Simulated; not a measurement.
# MoS2(101) (R3m bulk, slab 7 Å thick) with one Nb in place of Mo in a 2 × 1 cell: relaxation and tunnelling images

The task: relax MoS2(101) (R3m bulk, slab 7 Å thick) with one Nb in place of Mo in a 2 × 1 cell and compute the vacuum tail of its states by energy, as an STM tip samples it.

Program: an electronic-structure code. Level of theory: DFT PBE, scalar-relativistic, plane waves, PAW. These are calculated values, not measurements.

## 1. The starting structure

It takes space group P1 (No. 1, triclinic). Conventional cell: a = 6.326 Å, b = 6.390 Å, c = 26.543 Å, α = 90.00°, β = 90.00°, γ = 104.33°. Around S (site symmetry 1) lie 2 Mo at 2.36 Å. Mo (site symmetry 1) has 6 S at 2.36 Å as nearest neighbours. Around S (site symmetry 1) lie 3 Mo at 2.36 Å. Only part of the 18 independent sites is listed.

As a file:

```
CELL_PARAMETERS angstrom
6.32600 0.00000 0.00000
-1.58150 6.19103 0.00000
0.00000 0.00000 26.54319
ATOMIC_POSITIONS crystal
S 0.07087 0.28347 0.37674
S 0.57087 0.28347 0.37674
S 0.45091 0.80364 0.39343
S 0.95091 0.80364 0.39343
Mo 0.26631 0.06525 0.41911
Mo 0.76631 0.06525 0.41911
S 0.33718 0.34872 0.47882
S 0.83718 0.34872 0.47882
S 0.21722 0.86889 0.49550
S 0.71722 0.86889 0.49550
Mo 0.03263 0.13051 0.52118
Mo 0.53263 0.13051 0.52118
S 0.10349 0.41398 0.58089
S 0.60349 0.41398 0.58089
S 0.48354 0.93415 0.59757
S 0.98354 0.93415 0.59757
Mo 0.29894 0.19576 0.62326
Nb 0.79894 0.19576 0.62326
```

Slab cut from the bulk at the bulk's listed lattice constants, lower half held.

## 2. Relaxing the atoms

File input.yaml:

```yaml
crystal:
  lattice:
    - [6.32600142, 0.0, 0.0]
    - [-1.58150036, 6.19103261, 0.0]
    - [0.0, 0.0, 26.5431912205]
  atoms:
    - { symbol: S, position: [0.07086688, 0.28346753, 0.3767444508] }
    - { symbol: S, position: [0.57086688, 0.28346753, 0.3767444508] }
    - { symbol: S, position: [0.45090917, 0.80363669, 0.3934330164] }
    - { symbol: S, position: [0.95090917, 0.80363669, 0.3934330164] }
    - { symbol: Mo, position: [0.2663137, 0.06525479, 0.4191140267], spin: 1.0 }
    - { symbol: Mo, position: [0.7663137, 0.06525479, 0.4191140267], spin: 1.0 }
    - { symbol: S, position: [0.33718058, 0.34872232, 0.4788152167] }
    - { symbol: S, position: [0.83718058, 0.34872232, 0.4788152167] }
    - { symbol: S, position: [0.21722287, 0.86889148, 0.4955037823] }
    - { symbol: S, position: [0.71722287, 0.86889148, 0.4955037823] }
    - { symbol: Mo, position: [0.032627395, 0.13050958, 0.5211847833], spin: 1.0 }
    - { symbol: Mo, position: [0.532627395, 0.13050958, 0.5211847833], spin: 1.0 }
    - { symbol: S, position: [0.10349428, 0.41397711, 0.5808859733] }
    - { symbol: S, position: [0.60349428, 0.41397711, 0.5808859733] }
    - { symbol: S, position: [0.483536565, 0.93414627, 0.5975745481] }
    - { symbol: S, position: [0.983536565, 0.93414627, 0.5975745481] }
    - { symbol: Mo, position: [0.298941095, 0.19576437, 0.6232555492], spin: 1.0 }
    - { symbol: Nb, position: [0.798941095, 0.19576437, 0.6232555492], spin: 1.0 }
basis:
  ecutwfc: 420.0
  fft_grid_basis: typed
kpoints:
  mp_grid: { grid: [4, 4, 1] }
hamiltonian:
  xc: pbe
  pseudopotentials: { kind: paw }
scf:
  occupations: { method: gaussian, width: 0.05 }
output:
  forces: true
  eigenvalues: true
  populations: true
efield:
  axis: 3
  dipole_correction: true
  ramp_width: 0.04
magnetization:
  spin_polarized: true
relax:
  adjacent_minimum: "off"
  f_tol: 0.04
  max_steps: 40
  constraints: [{ sites: [0, 1, 2, 3, 4, 5, 6, 7] }]
```

On the command line:

```console
$ dft run input.yaml --threads 4 --pin off --max-ram 8847MiB --backend cpu --events-out ev --progress --plain --runs-dir out
```

Standard output:

```text
Warning: RAYON_NUM_THREADS=4 ignored (pool sized by the plan → 4); use --threads N
Engine: dft, aarch64-unknown-linux-gnu
Pseudopotentials: kind: paw
Pseudopotential: S, paw, valence charge 6, recommended cutoff 420 eV (normal), S.paw
Pseudopotential: Mo, paw, valence charge 14, recommended cutoff 420 eV (normal), Mo.paw
Pseudopotential: Nb, paw, valence charge 13, recommended cutoff 420 eV (normal), Nb.paw
Functional definition: PBE
  parameter kappa = 0.804
  parameter beta = 0.06672455060314922
  exchange = pbe_x(kappa = kappa, mu = beta*pi^2/3)
  correlation = pbe_c(beta = beta)
Crystal: 18 atoms, lattice volume = 1039.550 Å³
Basis set: ecut = 420 eV, 20349 PW (Γ), exchange–correlation on 90×90×360 points (8 copies of the dense FFT grid, shifted against one another)
Bands: 99, of which v1, the nominal top of the filled ones, is band 78 counted from 1 (77 counted from 0)
Symmetry: 1 space group operations
k-points: 10 of 16 (time reversal used)
Non-local potential: S, projectors of the file, l = 0: 2, l = 1: 2, l = 2: 2
Non-local potential: Mo, projectors of the file, l = 0: 3, l = 1: 2, l = 2: 2, l = 3: 1
Non-local potential: Nb, projectors of the file, l = 0: 3, l = 1: 2, l = 2: 2, l = 3: 1
PAW form: soft (Blöchl's): semilocal exchange-correlation on the pseudo side does not see the compensation charge
PAW one-centre angular grid: S, 110 points (default); XC on 64 Gauss nodes
PAW one-centre angular grid: Mo, 590 points (default); XC on 64 Gauss nodes
PAW one-centre angular grid: Nb, 590 points (default); XC on 64 Gauss nodes
Initial density: superposition of atomic densities (neutral atoms: chi_scale 0, normalization atom)
Starting moments: Σ|m| = 6 μB on 6 of 18 sites
Initial wavefunctions: pseudopotential atomic-orbital guess
Functional: x = pbe(κ = 0.804, μ = 0.2195149727645171), c = pbe(β = 0.06672455060314922)
SCF iter   1: F=—  HF=-40173.899552 eV  |F-HF|=—  |Δ(HF+E_count)|=         —  Δρ=2.67e-2 (↑2.67e-2 ↓2.01e-2)  dr2=5.74e1  dr2_m=4.75e-1  M=1.679 μB ∫|m|=3.281 μB  β_m=0.42  ethr=3.10e-3  p=-0.000 e·Å  D=-1.40e-7 V/Å  ΔV_dip=0.00 eV  dr2_dipole=1.12e1  V_vac-E_F(+/−)=5.99/5.99 eV  ⟨swp⟩=8.3  Hψ=9385  notcnv=0
Mixer restart at iter 1: flushing history
efield: sawtooth ramp at fractional position 0.9800 (placed from the atoms, in the widest stretch of the axis that holds none; the zero of the levels goes with the place), width 0.0400; the density the first Hamiltonian is built on has a dipole p = -0.000 e·Å; the dipole correction subtracts the counter field D = -1.40e-7 V/Å, which shifts the + side's vacuum level by +0.00 eV against the − side's; the planar-averaged density in the ramp window peaks in size at 1.6e-6 e/Å³
preconditioner: auto → LDOS  [metal: Δε(μ)=0.050 eV  Ē_g=8.244 eV  σ=0.050 eV  W_gap=0.45  n_scr=120 (ndim 8)  ℏωp=11.9 eV  f_vac=0.624  D(μ)=4.26/eV (n_scr^D=6)]
spin=Collinear: LDOS preconditioning applied to the charge; magnetization (m = ρ↑ − ρ↓) channel mixes plain (no charge-response kernel on spin).
SCF iter   2: F=—  HF=-40165.816955 eV  |F-HF|=—  |Δ(HF+E_count)|=    8.08e0  Δρ=1.31e-2 (↑1.31e-2 ↓1.04e-2)  dr2=1.29e1  dr2_m=1.74e-1  M=1.645 μB ∫|m|=3.181 μB  β_m=0.41  ethr=3.10e-3  p=0.358 e·Å  D=6.23e-2 V/Å  ΔV_dip=-1.65 eV  dr2_dipole=3.32e0  V_vac-E_F(+/−)=4.57/6.22 eV  ⟨swp⟩=3.0  Hψ=3935  notcnv=0  defer=313
density mixer auto → msr1: a metal under ldos (density of states about μ 0.84 of a free-electron gas's, 120 screened modes)
SCF iter   3: F=—  HF=-40164.935395 eV  |F-HF|=—  |Δ(HF+E_count)|=   8.82e-1  Δρ=8.04e-3 (↑7.61e-3 ↓8.04e-3)  dr2=2.82e1  dr2_m=6.31e-2  M=1.235 μB ∫|m|=2.485 μB  β_m=0.45  ethr=3.10e-3  p=0.740 e·Å  D=1.29e-1 V/Å  ΔV_dip=-3.42 eV  dr2_dipole=1.15e1  V_vac-E_F(+/−)=2.94/6.35 eV  ⟨swp⟩=3.0  Hψ=3216  notcnv=0  defer=327  recentre
SCF iter   4: F=—  HF=-40164.702276 eV  |F-HF|=—  |Δ(HF+E_count)|=   2.33e-1  Δρ=6.41e-3 (↑6.41e-3 ↓4.72e-3)  dr2=1.45e0  dr2_m=6.49e-2  M=1.661 μB ∫|m|=2.872 μB  β_m=0.69  ethr=3.10e-3  p=0.500 e·Å  D=8.71e-2 V/Å  ΔV_dip=-2.31 eV  dr2_dipole=1.51e-1  V_vac-E_F(+/−)=3.89/6.20 eV  ⟨swp⟩=2.6  Hψ=2582  notcnv=0  defer=313
SCF iter   5: F=—  HF=-40164.790209 eV  |F-HF|=—  |Δ(HF+E_count)|=   8.79e-2  Δρ=3.01e-3 (↑3.01e-3 ↓1.89e-3)  dr2=1.42e0  dr2_m=2.19e-2  M=1.523 μB ∫|m|=2.624 μB  β_m=0.61  ethr=9.33e-4  p=0.595 e·Å  D=1.04e-1 V/Å  ΔV_dip=-2.75 eV  dr2_dipole=5.45e-1  V_vac-E_F(+/−)=3.43/6.18 eV  ⟨swp⟩=2.9  Hψ=2891  notcnv=0  defer=294
SCF iter   6: F=—  HF=-40164.818801 eV  |F-HF|=—  |Δ(HF+E_count)|=   2.86e-2  Δρ=2.16e-3 (↑2.16e-3 ↓1.27e-3)  dr2=1.24e0  dr2_m=1.08e-2  M=1.380 μB ∫|m|=2.617 μB  β_m=0.76  ethr=9.18e-4  p=0.601 e·Å  D=1.05e-1 V/Å  ΔV_dip=-2.78 eV  dr2_dipole=5.14e-1  V_vac-E_F(+/−)=3.37/6.15 eV  ⟨swp⟩=2.1  Hψ=2071  notcnv=0  defer=294
SCF iter   7: F=—  HF=-40164.819916 eV  |F-HF|=—  |Δ(HF+E_count)|=         —  Δρ=1.58e-3 (↑1.58e-3 ↓8.69e-4)  dr2=5.76e-1  dr2_m=7.31e-3  M=1.027 μB ∫|m|=2.684 μB  β_m=0.76  ethr=7.98e-4  p=0.576 e·Å  D=1.00e-1 V/Å  ΔV_dip=-2.66 eV  dr2_dipole=2.48e-1  V_vac-E_F(+/−)=3.44/6.09 eV  ⟨swp⟩=2.0  Hψ=2078  notcnv=0  defer=294
SCF iter   8: F=—  HF=-40164.810520 eV  |F-HF|=—  |Δ(HF+E_count)|=   9.40e-3  Δρ=1.09e-3 (↑1.09e-3 ↓6.27e-4)  dr2=3.45e-1  dr2_m=2.87e-3  M=0.835 μB ∫|m|=2.812 μB  β_m=0.88  ethr=3.71e-4  p=0.548 e·Å  D=9.54e-2 V/Å  ΔV_dip=-2.53 eV  dr2_dipole=1.47e-1  V_vac-E_F(+/−)=3.52/6.06 eV  ⟨swp⟩=1.6  Hψ=2270  notcnv=0  defer=294
SCF iter   9: F=—  HF=-40164.824155 eV  |F-HF|=—  |Δ(HF+E_count)|=   1.36e-2  Δρ=7.57e-4 (↑7.57e-4 ↓6.66e-4)  dr2=2.45e-1  dr2_m=1.34e-3  M=0.668 μB ∫|m|=2.839 μB  β_m=0.90  ethr=2.23e-4  p=0.529 e·Å  D=9.21e-2 V/Å  ΔV_dip=-2.44 eV  dr2_dipole=1.04e-1  V_vac-E_F(+/−)=3.59/6.03 eV  ⟨swp⟩=2.6  Hψ=2543  notcnv=0  defer=286
SCF iter  10: F=—  HF=-40164.821715 eV  |F-HF|=—  |Δ(HF+E_count)|=         —  Δρ=5.58e-4 (↑2.69e-4 ↓5.58e-4)  dr2=3.77e-2  dr2_m=1.27e-3  M=0.708 μB ∫|m|=2.744 μB  β_m=0.90  ethr=1.58e-4  p=0.510 e·Å  D=8.87e-2 V/Å  ΔV_dip=-2.35 eV  dr2_dipole=1.60e-2  V_vac-E_F(+/−)=3.66/6.02 eV  ⟨swp⟩=1.8  Hψ=2164  notcnv=0  defer=286
SCF iter  11: F=—  HF=-40164.820897 eV  |F-HF|=—  |Δ(HF+E_count)|=   8.18e-4  Δρ=3.24e-4 (↑3.24e-4 ↓3.03e-4)  dr2=4.20e-2  dr2_m=2.92e-4  M=0.723 μB ∫|m|=2.708 μB  β_m=0.80  ethr=2.44e-5  p=0.511 e·Å  D=8.89e-2 V/Å  ΔV_dip=-2.36 eV  dr2_dipole=1.81e-2  V_vac-E_F(+/−)=3.68/6.04 eV  ⟨swp⟩=1.6  Hψ=2357  notcnv=0  defer=286
SCF iter  12: F=—  HF=-40164.822507 eV  |F-HF|=—  |Δ(HF+E_count)|=   1.61e-3  Δρ=2.82e-4 (↑9.70e-5 ↓2.82e-4)  dr2=1.49e-2  dr2_m=1.85e-4  M=0.701 μB ∫|m|=2.673 μB  β_m=0.84  ethr=2.44e-5  p=0.497 e·Å  D=8.66e-2 V/Å  ΔV_dip=-2.30 eV  dr2_dipole=6.38e-3  V_vac-E_F(+/−)=3.73/6.03 eV  ⟨swp⟩=1.6  Hψ=2084  notcnv=0  defer=287
SCF iter  13: F=—  HF=-40164.822996 eV  |F-HF|=—  |Δ(HF+E_count)|=   4.89e-4  Δρ=1.43e-4 (↑7.05e-5 ↓1.43e-4)  dr2=1.47e-3  dr2_m=8.04e-5  M=0.692 μB ∫|m|=2.611 μB  β_m=0.86  ethr=9.60e-6  p=0.483 e·Å  D=8.41e-2 V/Å  ΔV_dip=-2.23 eV  dr2_dipole=4.82e-4  V_vac-E_F(+/−)=3.78/6.01 eV  ⟨swp⟩=1.9  Hψ=2270  notcnv=0  defer=289
SCF iter  14: F=—  HF=-40164.823165 eV  |F-HF|=—  |Δ(HF+E_count)|=   1.69e-4  Δρ=5.54e-5 (↑5.54e-5 ↓4.99e-5)  dr2=8.13e-5  dr2_m=1.81e-5  M=0.700 μB ∫|m|=2.576 μB  β_m=0.77  ethr=9.46e-7  p=0.481 e·Å  D=8.37e-2 V/Å  ΔV_dip=-2.22 eV  dr2_dipole=8.01e-6  V_vac-E_F(+/−)=3.79/6.01 eV  ⟨swp⟩=2.2  Hψ=3055  notcnv=0  defer=286
SCF iter  15: F=—  HF=-40164.823170 eV  |F-HF|=—  |Δ(HF+E_count)|=   4.96e-6  Δρ=2.94e-5 (↑2.94e-5 ↓2.58e-5)  dr2=1.66e-5  dr2_m=5.99e-6  M=0.696 μB ∫|m|=2.569 μB  β_m=0.79  ethr=5.24e-8  p=0.480 e·Å  D=8.36e-2 V/Å  ΔV_dip=-2.22 eV  dr2_dipole=1.81e-6  V_vac-E_F(+/−)=3.79/6.01 eV  ⟨swp⟩=2.5  Hψ=3546  notcnv=0  defer=286
SCF iter  16: F=—  HF=-40164.823177 eV  |F-HF|=—  |Δ(HF+E_count)|=   6.57e-6  Δρ=1.99e-5 (↑1.80e-5 ↓1.99e-5)  dr2=8.23e-6  dr2_m=2.88e-6  M=0.691 μB ∫|m|=2.565 μB  β_m=0.84  ethr=1.07e-8  p=0.481 e·Å  D=8.36e-2 V/Å  ΔV_dip=-2.22 eV  dr2_dipole=1.20e-6  V_vac-E_F(+/−)=3.79/6.01 eV  ⟨swp⟩=2.4  Hψ=3600  notcnv=0  defer=286
SCF iter  17: F=—  HF=-40164.823179 eV  |F-HF|=—  |Δ(HF+E_count)|=   2.13e-6  Δρ=1.42e-5 (↑1.42e-5 ↓1.21e-5)  dr2=2.19e-6  dr2_m=1.39e-6  M=0.687 μB ∫|m|=2.563 μB  β_m=0.79  ethr=5.31e-9  p=0.481 e·Å  D=8.37e-2 V/Å  ΔV_dip=-2.22 eV  dr2_dipole=3.01e-8  V_vac-E_F(+/−)=3.79/6.01 eV  ⟨swp⟩=2.0  Hψ=3428  notcnv=0  defer=286
SCF iter  18: F=-40164.823177 eV  HF=-40164.823180 eV  |F-HF|=2.91e-6  |Δ(HF+E_count)|=   8.39e-7  Δρ=5.32e-6 (↑5.32e-6 ↓4.69e-6)  dr2=2.62e-6  dr2_m=1.38e-7  M=0.683 μB ∫|m|=2.561 μB  ethr=1.41e-9  p=0.481 e·Å  D=8.37e-2 V/Å  ΔV_dip=-2.22 eV  dr2_dipole=7.79e-7  V_vac-E_F(+/−)=3.78/6.01 eV  ⟨swp⟩=12.6  Hψ=10216  notcnv=0
SCF 1 converged in 18 iterations: F = -40164.823177 eV  dr2 = 2.62e-6
relax step   1: F+E_penalty+E_count = -40164.82317699 eV  Δ(F+E_penalty+E_count) = +0.000e0 eV  max|allowed force component| = 1.397e0 eV/Å  Δτ_max = 0.0000 Å  (18 SCF iters, dr2 threshold 4.00e-5 eV, accepted)
[... 16 lines left out ...]
relax step   2: F+E_penalty+E_count = -40165.33457333 eV  Δ(F+E_penalty+E_count) = -5.114e-1 eV  max|allowed force component| = 4.634e-1 eV/Å  Δτ_max = 0.1902 Å  (7 SCF iters, dr2 threshold 1.00e-4 eV, accepted)
[... 13 lines left out ...]
relax step   3: F+E_penalty+E_count = -40165.36273466 eV  Δ(F+E_penalty+E_count) = -2.816e-2 eV  max|allowed force component| = 1.497e-1 eV/Å  Δτ_max = 0.0593 Å  (7 SCF iters, dr2 threshold 1.34e-5 eV, accepted)
[... 13 lines left out ...]
relax step   4: F+E_penalty+E_count = -40165.36623715 eV  Δ(F+E_penalty+E_count) = -3.502e-3 eV  max|allowed force component| = 2.366e-2 eV/Å  Δτ_max = 0.0179 Å  (7 SCF iters, dr2 threshold 2.34e-6 eV, accepted)
[... 13 lines left out ...]
relax step   5: F+E_penalty+E_count = -40165.36623747 eV  Δ(F+E_penalty+E_count) = -3.246e-7 eV  max|allowed force component| = 2.371e-2 eV/Å  Δτ_max = 0.0000 Å  (5 SCF iters, accepted)
SCF converged after 5 iterations
Magnetization: 0.6257 μB (77.8128 up, 77.1872 down)
Absolute magnetization: 2.3562 μB (∫|ρ↑−ρ↓|, with the PAW one-centre terms)
Spin contamination: 0.7403 ħ² per cell (⟨S²⟩ above its minimum at these occupations)
Per-site moments (μB) at R_I (Å): [(-0.11746661925142803, 0.9753702452930634), (-0.11178889275176576, 0.9753702452930628), (-0.12669658131705158, 0.9752098039994369), (-0.13219806769152334, 0.9752098039994369), (0.032125025166481504, 0.9752098039994369), (0.02759093410919243, 0.9752098039994369), (-0.007898131621110544, 0.9753702487455851), (-0.008081882371246235, 0.9753702487455851), (-0.007568231933654894, 0.9905492936474066), (-0.007197665550465595, 0.9903647433300993), (0.045873650144845776, 0.9903647433300993), (0.047858286285105786, 0.9911478859491768), (-0.004807073766972048, 0.9759584423182598), (-0.005133385206465535, 0.9763935866003883), (-0.0014336184689220314, 0.9756163464501016), (-0.0019366587692687973, 0.9761466243161653), (0.4571588673927812, 0.9756163464501016), (0.11560856202171364, 0.9898744717194219)]
Free energy (F): -40165.366237 eV
Harris-Foulkes:  -40165.366237 eV  (|F-HF|=1.27e-9)
Internal energy: -40165.354447 eV  (E = F + TS)
E sigma→0 (E₀):  -40165.360342 eV
Entropy (-TS):   -0.011791 eV (-0.655 meV/atom)
Fermi energy:    -0.062908 eV
Dipole field:    D = 0.085583 V/Å  (p = 0.491666 e·Å, saw-weighted, corrected)
Work function:   Φ+ = 3.7528 eV   Φ− = 6.0244 eV
Levels:          The Fermi level and band energies are counted from a zero that moves with the ramp; work functions are not
--- Per-component energies (eV) ---
  E_band       = -2546.330619
  E_kinetic    = 3880.070634
  E_local      = -131158.018666  (includes V_loc(G=0)·N_el)
  E_nonlocal   = 1176.150864
  E_hartree    = 63422.270479
  E_xc         = -2254.671251
  E_vxc        = -2402.219735  (∫ρ·V_xc dr)
  E_paw        = -26282.252520  (= ΣΔE_a)
  E_vpaw       = -884.904381  (= ΣTr[D̂ρ^β])
  E_aug_tail   = 0.000217  (compensation charges beyond the density's cutoff)
  E_efield     = 0.021039  (sawtooth field / dipole correction)
  E_vefield    = -1.952376  (∫n·V_field dr)
  E_ewald      = 51051.074757
  E_smearing   = -0.011791  (= −TS)
  E_closure    = 0.000000  (closes the sum)
  Σ components = -40165.366237   (vs F -40165.366237, Δ=0.00e0)
--- Forces (eV/Å), atoms counted from 1 ---
  atom   1  S     -0.01196532     0.22261677    -0.41189524
  atom   2  S      0.00710715     0.24633575    -0.40917179
  atom   3  S     -0.01163663    -0.33691326    -0.36318027
  atom   4  S      0.01633031    -0.33762369    -0.40090252
  atom   5  Mo     0.02271352    -0.32350085     0.40894820
  atom   6  Mo    -0.01704355    -0.29687887     0.38330971
  atom   7  S     -0.01262578     0.37955307     0.40123930
  atom   8  S      0.00758309     0.42301522     0.33744401
  atom   9  S      0.00005922    -0.01251444     0.00735283
  atom  10  S     -0.00061651    -0.00792315     0.00736824
  atom  11  Mo     0.00218603     0.01573973     0.02350405
  atom  12  Mo    -0.00179712     0.01392967     0.02153299
  atom  13  S      0.00215877     0.00711452    -0.02294271
  atom  14  S     -0.00156806     0.00403047    -0.02370648
  atom  15  S     -0.00249879    -0.01167905     0.01242884
  atom  16  S      0.00294421    -0.01111782     0.01296824
  atom  17  Mo     0.00099707     0.01372063     0.00807630
  atom  18  Nb    -0.00232893     0.01209857     0.00763021
  max |Σ_I F_I| component: 3.89e-6 eV/Å
--- Band table (eV; the first three rows and the last of 20) ---
  k-point 0 ↑: bands = ["-61.4689", "-61.4460", "-61.3851", "-61.3828", "-61.3642", "-55.4278", "-35.7947", "-35.7120", "-35.6536", "-35.6065", "-35.5782", "-35.5543", "-35.5429", "-35.5277", "-35.5262", "-35.5005", "-35.4798", "-35.4657", "-35.4642", "-35.4475", "-35.2681", "-31.6552", "-31.5488", "-31.5405", "-14.4682", "-13.7004", "-12.9941", "-12.8825", "-12.8206", "-12.7945", "-12.7142", "-12.6847", "-12.5320", "-11.7308", "-11.6771", "-11.5727", "-6.4143", "-6.0484", "-5.9631", "-5.9467", "-5.3969", "-5.3255", "-5.1852", "-5.0579", "-5.0222", "-4.7462", "-4.6683", "-4.4196", "-4.3337", "-4.1398", "-3.9555", "-3.6545", "-3.6129", "-3.5211", "-3.4930", "-3.2108", "-3.0957", "-2.9549", "-2.8267", "-2.7346", "-2.6536", "-2.3906", "-2.2524", "-2.1164", "-1.8738", "-1.8651", "-1.6533", "-1.5920", "-1.4879", "-1.3227", "-1.1675", "-1.0966", "-0.8787", "-0.8046", "-0.5253", "-0.3456", "-0.1412", "-0.0567", "0.0421", "0.1283", "0.2587", "0.6801", "1.3344", "1.6286", "1.7024", "1.9459", "1.9551", "1.9871", "2.1159", "2.2348", "2.4430", "2.5589", "2.6903", "2.7389", "2.7947", "2.8649", "3.3497", "3.3658", "3.5602"]
[... 3 lines left out ...]
--- Relaxed structure (5 steps of the walk, 5 accepted, 0 SCFs on fresh bases) ---
  F+E_penalty+E_count = -40165.36623747 eV   max|allowed force component| = 2.371e-2 eV/Å
  atoms:
    - { symbol: S, position: [0.07086688, 0.28346753, 0.37674445079999996] }
    - { symbol: S, position: [0.5708668799999999, 0.28346753, 0.37674445079999996] }
    - { symbol: S, position: [0.45090917, 0.80363669, 0.39343301639999995] }
    - { symbol: S, position: [0.9509091699999999, 0.80363669, 0.39343301639999995] }
    - { symbol: Mo, position: [0.26631369999999993, 0.06525479, 0.4191140266999999] }
    - { symbol: Mo, position: [0.7663136999999999, 0.06525479, 0.4191140266999999] }
    - { symbol: S, position: [0.33718057999999995, 0.34872232, 0.47881521669999993] }
    - { symbol: S, position: [0.83718058, 0.34872232, 0.47881521669999993] }
    - { symbol: S, position: [0.2152657576503787, 0.860633992859355, 0.49697226490787944] }
    - { symbol: S, position: [0.7148728661348077, 0.8594313829809059, 0.49672162168312783] }
    - { symbol: Mo, position: [0.031060342944253846, 0.12763437721614657, 0.5239735412828441] }
    - { symbol: Mo, position: [0.5329151823840099, 0.12810002636231077, 0.5239971290207293] }
    - { symbol: S, position: [0.110584065190458, 0.43274703876043896, 0.5840994693102317] }
    - { symbol: S, position: [0.6060994354732789, 0.43329123162350225, 0.5841382936708654] }
    - { symbol: S, position: [0.4772707605599597, 0.9160882388665033, 0.6030502549321461] }
    - { symbol: S, position: [0.9809398977216917, 0.9157609134718097, 0.6031514925841304] }
    - { symbol: Mo, position: [0.2982074030777361, 0.19217144198640493, 0.6202895469589738] }
    - { symbol: Nb, position: [0.7985981121795687, 0.19429451986735008, 0.6223409304280434] }
--- Löwdin populations: 18 sites ---
  site symbol       q [e]    m [muB]
     0      S      6.1170    -0.1837
     1      S      6.1199    -0.1742
     2      S      6.1181    -0.1975
     3      S      6.1170    -0.2050
     4     Mo     13.5460     0.0564
     5     Mo     13.5463     0.0486
     6      S      6.0208    -0.0084
     7      S      6.0150    -0.0074
     8      S      6.0384    -0.0091
     9      S      6.0355    -0.0062
    10     Mo     13.6588     0.0643
    11     Mo     13.6588     0.0670
    12      S      6.1022    -0.0027
    13      S      6.1052    -0.0034
    14      S      6.1206     0.0032
    15      S      6.1275     0.0032
    16     Mo     13.7126     0.8267
    17     Nb     12.6387     0.3153
  spilling = 0.007753 (of n_electrons = 155.000000)
```

Wall time 6.7 min (4 threads of Arm Neoverse V1, shared host); peak memory 3.1 GiB.

The steps of the relaxation:

```csv
step,energy from step 1 (eV/cell),largest force component (eV/Å)
1,0.0000,1.3966
2,-0.5114,0.4634
3,-0.5396,0.1497
4,-0.5431,0.0237
5,-0.5431,0.0237
```

Step 1 is the start.

The cell repeats along c, and a dipole correction in the vacuum removes the field between the copies.

Atoms 1, 2, 3, 4, 5, 6, 7, 8 (counted from 1; the input counts from 0) are held at their places.

Read from this run: work function 3.75 eV (top face), 6.02 eV (bottom face); dipole along +c 0.492 e·Å per cell.

[end of part 1 of 2]
